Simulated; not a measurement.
From input file to script: CsCaH3, space group Pm-3m.

```yaml
crystal:
  lattice:
    - [4.621186, 0.0, 0.0]
    - [0.0, 4.621186, 0.0]
    - [0.0, 0.0, 4.621186]
  atoms:
    - { symbol: Cs, position: [0.0, 0.0, 0.0] }
    - { symbol: Ca, position: [0.5, 0.5, 0.5] }
    - { symbol: H, position: [0.521639, 0.0, 0.5] }
    - { symbol: H, position: [0.0, 0.5, 0.5] }
    - { symbol: H, position: [0.5, 0.5, 0.0] }
basis:
  ecutwfc: 571.4391111657479
kpoints:
  mp_grid:
    grid: [3, 3, 3]
hamiltonian:
  xc: pbesol
  pseudopotentials:
    kind: paw
scf:
  occupations:
    method: fixed
relax:
  f_tol: 0.03
  max_steps: 30
output:
  write_density: true
```

`relax_cscah3.py`:
```python
"""Ionic relaxation of CsCaH3."""

from dataclasses import dataclass

import dft as az
from ase import Atoms
from ase.neighborlist import neighbor_list
import numpy as np
from pymatgen.core import Structure
from scipy.ndimage import map_coordinates


@dataclass(frozen=True)
class RunConfig:
    xc: str = "PBEsol"
    filling: str = "fixed"
    mesh: tuple[int, ...] = (3, 3, 3)
    fmax: float = 0.03


settings = RunConfig()


def main() -> None:
    system = (
        az.Lattice.of((4.621186, 0.0, 0.0), (0.0, 4.621186, 0.0), (0.0, 0.0, 4.621186))
        .atom("Cs", (0.0, 0.0, 0.0))
        .atom("Ca", (0.5, 0.5, 0.5))
        .atom("H", (0.5, 0.0, 0.5))
        .atom("H", (0.0, 0.5, 0.5))
        .atom("H", (0.5, 0.5, 0.0))
    )
    # push one atom off its site

    setup = (
        system.move(2, to=(0.521639, 0.0, 0.5)).calculation()
        .basis(21 * az.Ha)
        .pseudopotentials("paw")
        .functional(settings.xc)
        .occupations(settings.filling)
        .kpoints(*settings.mesh)
        .relax(force_tolerance=settings.fmax, max_steps=30)
        .density()
    )
    steps = []


    def collect(event):
        if event["event"] == "relax_step":
            steps.append(event["data"])


    done = setup.session().plan().execute(on_event=collect)
    r = done.report
    for s in steps:
        flag = "" if s["accepted"] else "  (rejected)"
        print("step %2d  E = %.5f eV  largest force component = %.4f eV/A%s" % (s["step"], s["lagrangian_ev"], s["allowed_force_max_ev_ang"], flag))

    first, last = steps[0], steps[-1]
    symbols = [site.symbol for site in done.lattice.sites]
    print(f"energy gained {first['lagrangian_ev'] - last['lagrangian_ev']:.4f} eV in {len(steps) - 1} steps")

    final = Atoms(symbols, positions=last["positions_ang"], cell=done.lattice.cell_ang, pbc=True)
    i, j, d = neighbor_list("ijd", final, 4.5)
    print("neighbours within 1.2 times the shortest distance of each atom (A)")
    for atom in range(len(final)):
        near = [m for m in np.argsort(d) if i[m] == atom]
        shell = [m for m in near if d[m] < 1.2 * d[near[0]]]
        print(f"{symbols[atom]}{atom} ({len(shell)}):", ", ".join(f"{symbols[j[m]]} {d[m]:.3f}" for m in shell))

    moved = np.linalg.norm(np.array(last["positions_ang"]) - np.array(first["positions_ang"]), axis=1)
    print("displacement by atom (A):", " ".join(f"{s}:{d:.3f}" for s, d in zip(symbols, moved)))

    print("atom   start x y z (A)              end x y z (A)")
    for symbol, a, b in zip(symbols, first["positions_ang"], last["positions_ang"]):
        print(f"{symbol:3s}", " ".join(f"{v:8.4f}" for v in a), "  ", " ".join(f"{v:8.4f}" for v in b))

    energy = r["free_energy_ev"]
    print("CsCaH3: {:.6f} eV = {:.6f} Ry = {:.6f} Ha".format(energy, energy / 13.605693, energy / 27.211386))
    print("Fermi level {:.4f} eV, {} k-points, {} symmetry operations".format(r["fermi_energy_ev"], r["n_kpoints"], r["n_symmetry_ops"]))

    final = Structure(done.lattice.cell_ang, [s.symbol for s in done.lattice.sites], [s.position_frac for s in done.lattice.sites])
    # the grid holds the pseudo-density, which differs from the true one inside the cores
    rho = done.density()
    total = sum(channel.density_e_per_ang3 for channel in rho.channels[:2])
    grid_cell = np.asarray(rho.fft_grid_basis) @ done.lattice.cell_ang
    partner = min(final.get_neighbors(final[0], 5.0), key=lambda n: n.nn_distance)
    line = np.linspace(final[0].coords, partner.coords, 11)
    points = (line @ np.linalg.inv(grid_cell)) * rho.dims
    values = map_coordinates(total, points.T, order=3, mode="grid-wrap")
    print(f"from {final[0].specie} to {partner.specie}, {partner.nn_distance:.3f} A")
    for t, value in zip(np.linspace(0, partner.nn_distance, 11), values):
        print(f"{t:7.3f} A  {value:9.4f} e/A^3")


if __name__ == "__main__":
    main()
```

`python relax_cscah3.py` gives:
```text
step  1  E = -7428.52331 eV  largest force component = 0.0765 eV/A
step  2  E = -7428.52466 eV  largest force component = 0.0594 eV/A
step  3  E = -7428.52711 eV  largest force component = 0.0026 eV/A
energy gained 0.0038 eV in 2 steps
neighbours within 1.2 times the shortest distance of each atom (A)
Cs0 (12): H 3.267, H 3.267, H 3.267, H 3.267, H 3.268, H 3.268, H 3.268, H 3.268, H 3.268, H 3.268, H 3.269, H 3.269
Ca1 (6): H 2.310, H 2.311, H 2.311, H 2.311, H 2.311, H 2.311
H2 (2): Ca 2.311, Ca 2.311
H3 (2): Ca 2.310, Ca 2.311
H4 (2): Ca 2.311, Ca 2.311
displacement by atom (A): Cs:0.019 Ca:0.021 H:0.080 H:0.021 H:0.018
atom   start x y z (A)              end x y z (A)
Cs    0.0000   0.0000   0.0000      0.0190   0.0000   0.0000
Ca    2.3106   2.3106   2.3106      2.3316   2.3106   2.3106
H     2.4106   0.0000   2.3106      2.3308   0.0000   2.3106
H     0.0000   2.3106   2.3106      0.0213   2.3106   2.3106
H     2.3106   2.3106   0.0000      2.3291   2.3106   0.0000
CsCaH3: -7428.527111 eV = -545.986677 Ry = -272.993339 Ha
Fermi level 2.7507 eV, 8 k-points, 4 symmetry operations
from Cs to H, 3.267 A
  0.000 A    -0.0646 e/A^3
  0.327 A     0.4430 e/A^3
  0.653 A     1.1416 e/A^3
  0.980 A     0.7733 e/A^3
  1.307 A     0.2562 e/A^3
  1.633 A     0.0822 e/A^3
  1.960 A     0.0588 e/A^3
  2.287 A     0.1075 e/A^3
  2.613 A     0.2727 e/A^3
  2.940 A     0.7988 e/A^3
  3.267 A     1.7989 e/A^3
```

Absolute energies stand on the zero of these potentials, so only differences at equal settings mean something. A total without «per atom» is that of the cell as typed. The Fermi level of a run with fixed occupations marks the highest occupied state on its mesh, not mid-gap. Energy and stress may still move on a finer k-point mesh. The zero of the levels is a convention of the potentials, so an absolute Fermi energy is no work function. Energies along a relaxation are free energies. A last row that repeats the one before re-solves the same geometry more tightly. Densities and potentials on the grid are those of the valence electrons, and inside the cores they hang on the potentials used. This cell is a computed structure, which may not be the phase found in nature. Timing: 5 s on 1 thread of Arm Neoverse V2, with other jobs on the host, peak memory 0.45 GiB.

(Lines on the test bed's own set-up are left out of the output.)
